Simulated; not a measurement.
# C2H6GaNOSi: one molecule under many settings, part 2 of 2

Gaussian basis; the settings change from run to run. Earlier steps stand in the parts before.

## Step 8: wB97/def2-SVP

Options: atoms shaken by 0.15 Å.

Contents of in.yaml:

```yaml
crystal:
  periodic: [false, false, false]
  atoms:
    - {symbol: N, position_ang: [-0.134263, -1.627075, 0.979963]}
    - {symbol: C, position_ang: [-0.066125, -0.458189, 0.194912]}
    - {symbol: C, position_ang: [0.736829, 0.363533, 0.749751]}
    - {symbol: Ga, position_ang: [1.127019, 1.834891, -0.726614]}
    - {symbol: O, position_ang: [-0.010344, 1.368852, -1.750448]}
    - {symbol: Si, position_ang: [-1.092104, 0.094947, -0.974380]}
    - {symbol: H, position_ang: [0.143221, -2.141919, 1.912507]}
    - {symbol: H, position_ang: [-0.845590, -2.340859, 0.701923]}
    - {symbol: H, position_ang: [1.733287, 0.022197, 1.638368]}
    - {symbol: H, position_ang: [1.899941, 3.108288, -0.742903]}
    - {symbol: H, position_ang: [-1.320405, -1.036303, -2.142644]}
    - {symbol: H, position_ang: [-2.468838, 0.283404, -0.344216]}
basis:
  gaussian: {orbitals: def2-SVP}
hamiltonian: {xc: {name: wB97}}
```

Command:

```
$ dft run in.yaml --threads 2 --pin off --events-out ev --progress --plain --max-ram 20480MiB --backend cpu
```

The program printed:

```text
Functional definition: wB97
  name "wB97"
  cite "Chai & Head-Gordon, J. Chem. Phys. 128, 084106 (2008) doi:10.1063/1.2834918"
  cite "Becke, J. Chem. Phys. 107, 8554 (1997) doi:10.1063/1.475007"
  parameter omega = 0.4/bohr
  parameter cx1 = 1.13116
  parameter cx2 = -2.74915
  parameter cx3 = 12.0900
  parameter cx4 = -5.71642
  parameter css1 = -2.55352
  parameter css2 = 11.8926
  parameter css3 = -26.9452
  parameter css4 = 17.0927
  parameter cos1 = 3.99051
  parameter cos2 = -17.0066
  parameter cos3 = 1.07292
  parameter cos4 = 8.88211
  # The coefficients of nought are those of the uniform gas.
  exchange = spin_sum(e_x_unif_sr(omega)*poly(b97_u_x, 1, cx1, cx2, cx3, cx4)) + exact_x_lr(omega)
  correlation = spin_sum(e_c_pw_same_spin*poly(b97_u_same, 1, css1, css2, css3, css4))
      + integral(e_c_pw_opposite_spin*poly(b97_u_opposite, 1, cos1, cos2, cos3, cos4))
1530 factors; their error is unknown
491 factors; integrals over basis functions are off by at most 2.1e-5 eV
mean field evaluation 1: about -65941.6112 eV, gradient 6.4e1 eV
mean field evaluation 2: about -65940.3181 eV, gradient 7.3e1 eV
mean field evaluation 4: about -65949.9100 eV, gradient 3.6e0 eV
mean field evaluation 8: about -65949.9407 eV, gradient 6.3e-2 eV
mean field evaluation 16: about -65949.8444 eV, gradient 2.8e-4 eV
mean field -65949.84440747 eV, -2423.6120795643 hartree, gradient 3.8e-5 eV, S^2 0.000000; 0 other end points of the search recorded, 0 dependent functions left out
reference -65949.84439537 eV, -2423.6120791199 hartree; 39, 39 occupied and 97, 97 virtual orbitals, 1530 factors
Total energy: -65949.84439537 eV, -2423.6120791199 hartree
```

Wall time 5.5 s (2 threads of AMD EPYC 7R13, shared host).

## Step 9: B3LYP/6-31G

This run has charge -1, multiplicity 2, restricted open-shell orbitals.

Contents of in.yaml:

```yaml
crystal:
  periodic: [false, false, false]
  atoms:
    - {symbol: N, position_ang: [-0.330891, -1.642529, 1.071282]}
    - {symbol: C, position_ang: [0.002648, -0.498699, 0.423504]}
    - {symbol: C, position_ang: [1.053756, 0.304925, 0.747753]}
    - {symbol: Ga, position_ang: [1.152791, 1.831646, -0.397347]}
    - {symbol: O, position_ang: [-0.294704, 1.518701, -1.486970]}
    - {symbol: Si, position_ang: [-1.032634, 0.142136, -1.041258]}
    - {symbol: H, position_ang: [0.268268, -2.017871, 1.786971]}
    - {symbol: H, position_ang: [-1.038291, -2.254651, 0.709631]}
    - {symbol: H, position_ang: [1.718118, 0.045067, 1.570401]}
    - {symbol: H, position_ang: [1.984063, 3.108906, -0.668754]}
    - {symbol: H, position_ang: [-1.043710, -0.889667, -2.117490]}
    - {symbol: H, position_ang: [-2.439405, 0.352036, -0.597723]}
basis:
  gaussian: {orbitals: 6-31G}
total_charge: -1
magnetization: {spin_polarized: false, initial_magnetization: 1}
hamiltonian: {xc: {name: B3LYP}}
output: {forces: true}
```

The command is unchanged.

The program printed:

```text
Functional definition: B3LYP
  name "B3LYP"
  cite "Stephens, Devlin, Chabalowski & Frisch, J. Phys. Chem. 98, 11623 (1994) doi:10.1021/j100096a001"
  cite "Becke, Phys. Rev. A 38, 3098 (1988) doi:10.1103/PhysRevA.38.3098"
  cite "Lee, Yang & Parr, Phys. Rev. B 37, 785 (1988) doi:10.1103/PhysRevB.37.785"
  cite "Vosko, Wilk & Nusair, Can. J. Phys. 58, 1200 (1980) doi:10.1139/p80-159"
  parameter a0 = 0.2
  parameter ax = 0.72
  parameter ac = 0.81
  exchange = (1 - a0 - ax)*slater_x + ax*b88_x + a0*exact_x
  correlation = (1 - ac)*vwn_rpa_c + ac*lyp_c
1047 factors; integrals over basis functions are off by at most 5.4e-4 eV
mean field evaluation 1: about -65947.3183 eV, gradient 5.8e1 eV
mean field evaluation 2: about -65947.4588 eV, gradient 5.8e1 eV
mean field evaluation 4: about -65953.8435 eV, gradient 1.4e1 eV
mean field evaluation 8: about -65954.2332 eV, gradient 5.1e-1 eV
mean field evaluation 16: about -65954.2392 eV, gradient 2.6e-3 eV
mean field -65954.23915034 eV, -2423.7735833859 hartree, gradient 6.8e-5 eV, S^2 0.750000; 0 other end points of the search recorded, 0 dependent functions left out
the calculation of the forces begins
reference -65954.23943319 eV, -2423.7735937808 hartree; 40, 39 occupied and 50, 51 virtual orbitals, 1047 factors
Total energy: -65954.23943319 eV, -2423.7735937808 hartree
Atom 0 at    -0.330891    -1.642529     1.071282 Å, force    -0.700021    -1.886762     0.983318 eV/Å
Atom 1 at     0.002648    -0.498699     0.423504 Å, force     0.231877     1.248247    -0.778517 eV/Å
Atom 2 at     1.053756     0.304925     0.747753 Å, force     0.070773     0.307249    -0.240498 eV/Å
Atom 3 at     1.152791     1.831646    -0.397347 Å, force     1.483239     1.053857     0.521315 eV/Å
Atom 4 at    -0.294704     1.518701    -1.486970 Å, force     0.406224     1.882438    -1.178376 eV/Å
Atom 5 at    -1.032634     0.142136    -1.041258 Å, force    -0.751587    -1.947679     0.919258 eV/Å
Atom 6 at     0.268268    -2.017871     1.786971 Å, force     0.076536    -0.072256     0.110704 eV/Å
Atom 7 at    -1.038291    -2.254651     0.709631 Å, force    -0.082929    -0.181123    -0.009340 eV/Å
Atom 8 at     1.718118     0.045067     1.570401 Å, force     0.090992    -0.011728     0.108713 eV/Å
Atom 9 at     1.984063     3.108906    -0.668754 Å, force     0.114735     0.131232    -0.000054 eV/Å
Atom 10 at    -1.043710    -0.889667    -2.117490 Å, force    -0.233368    -0.482713    -0.471555 eV/Å
Atom 11 at    -2.439405     0.352036    -0.597723 Å, force    -0.706471    -0.040761     0.035031 eV/Å
Dipole moment:    -0.301873    -1.049545     0.444254 e Å
```

Wall time 4.8 s (2 threads of AMD EPYC 7R13, shared host).

Largest force 2.281 eV/Å.

## Step 10: r2SCAN/x2c-TZVPPall

Set apart from the defaults: unrestricted orbitals, coordinates scaled by 1.05, the search for lower states set to light.

Contents of in.yaml:

```yaml
crystal:
  periodic: [false, false, false]
  atoms:
    - {symbol: N, position_ang: [-0.347435, -1.724656, 1.124846]}
    - {symbol: C, position_ang: [0.002780, -0.523634, 0.444679]}
    - {symbol: C, position_ang: [1.106444, 0.320171, 0.785140]}
    - {symbol: Ga, position_ang: [1.210431, 1.923228, -0.417214]}
    - {symbol: O, position_ang: [-0.309439, 1.594636, -1.561319]}
    - {symbol: Si, position_ang: [-1.084265, 0.149243, -1.093320]}
    - {symbol: H, position_ang: [0.281682, -2.118765, 1.876320]}
    - {symbol: H, position_ang: [-1.090205, -2.367384, 0.745112]}
    - {symbol: H, position_ang: [1.804024, 0.047320, 1.648922]}
    - {symbol: H, position_ang: [2.083267, 3.264351, -0.702191]}
    - {symbol: H, position_ang: [-1.095896, -0.934150, -2.223364]}
    - {symbol: H, position_ang: [-2.561375, 0.369638, -0.627609]}
basis:
  gaussian: {orbitals: x2c-TZVPPall}
magnetization: {spin_polarized: true, initial_magnetization: 0}
hamiltonian: {xc: {name: r2SCAN}}
scf: {lower_state_search: light}
```

Command:

```
$ dft run in.yaml --threads 2 --pin off --events-out ev --progress --plain --max-ram 20480MiB --backend cuda --devices 0, --max-vram 18GiB
```

The program printed:

```text
Functional definition: r2SCAN
  name "r2SCAN"
  cite "Furness, Kaplan, Ning, Perdew & Sun, J. Phys. Chem. Lett. 11, 8208 (2020) doi:10.1021/acs.jpclett.0c02405"
  cite "Furness, Kaplan, Ning, Perdew & Sun, J. Phys. Chem. Lett. 11, 9248 (2020) doi:10.1021/acs.jpclett.0c03077"
  parent r2scan
  parameter k0 = 0.174
  parameter k1 = 0.065
  parameter a1 = 4.9479
  exchange = r2scan_x(k0 = k0, k1 = k1, a1 = a1)
  correlation = r2scan_c
1684 factors; their error is unknown
mean field evaluation 1: about -66483.9650 eV, gradient 6.6e1 eV
mean field evaluation 2: about -66396.1693 eV, gradient 1.4e2 eV
mean field evaluation 4: about -66498.5723 eV, gradient 2.0e1 eV
mean field evaluation 8: about -66500.5930 eV, gradient 1.3e-1 eV
mean field evaluation 16: about -66500.5650 eV, gradient 5.3e-3 eV
mean field -66500.56495771 eV, -2443.8506864941 hartree, gradient 8.6e-5 eV, S^2 0.000000; 0 other end points of the search recorded, 0 dependent functions left out
reference -66500.56497513 eV, -2443.8506871341 hartree; 39, 39 occupied and 259, 259 virtual orbitals, 1684 factors
Total energy: -66500.56497513 eV, -2443.8506871341 hartree
Relativity: scalar
```

Run time: 3 s. Hardware: 1 × H100 (card shared with other runs) with 2 threads of AMD EPYC 7R13, shared host; peak host memory 0.95 GiB.

⟨S²⟩ 0.000.

## Step 11: All runs side by side

| level | charge | multiplicity | geometry | functions | energy (eV) | time |
| --- | --- | --- | --- | --- | --- | --- |
| B3LYP/pcseg-2 | 0 | 3 | relaxed | 281 | -66398.942 | 2.6 s |
| rPW86-PBE/def2-SVP | 0 | 1 | shaken, point charge | 136 | -65985.477 | 24 s |
| MP2/def2-mTZVP | 0 | 3 | shaken | 157 | -65892.817 | 22 s |
| BLYP/aug-cc-pVTZ | 0 | 1 | relaxed | 431 | -65969.361 | 12 s |
| revPBE0/STO-3G | 0 | 1 | relaxed | 53 | -65179.600 | 2.4 s |
| wB97M-V/def2-SVP | 1 | 2 | relaxed | 136 | -65938.582 | 22 s |
| wB97/def2-SVP | 0 | 1 | shaken | 136 | -65949.844 | 5.5 s |
| B3LYP/6-31G | -1 | 2 | relaxed | 90 | -65954.239 | 4.8 s |
| r2SCAN/x2c-TZVPPall | 0 | 1 | scaled | 298 | -66500.565 | 3 s |

## Step 12: Results

The summary covers parts 1 to 2.

| quantity | value |
| --- | --- |
| runs | 9 |
| quickest | revPBE0/STO-3G, 2.4 s |
| slowest | rPW86-PBE/def2-SVP, 24 s |
| spread of total energies, same state and geometry | 789.8 eV |
| dipole, same state and geometry | 3.27 to 3.80 D |

**Reading.** rPW86-PBE/def2-SVP took 10 times as long as revPBE0/STO-3G. The jobs differ in tasks and options as well as level. Total energies at one charge and spin differ by 790 eV between levels, so only differences within one level mean anything. At the PBE0-D4/def2-TZVP geometry and in the same state, runs without warnings or point charges leave forces up to 5.07 eV/Å (revPBE0/STO-3G).
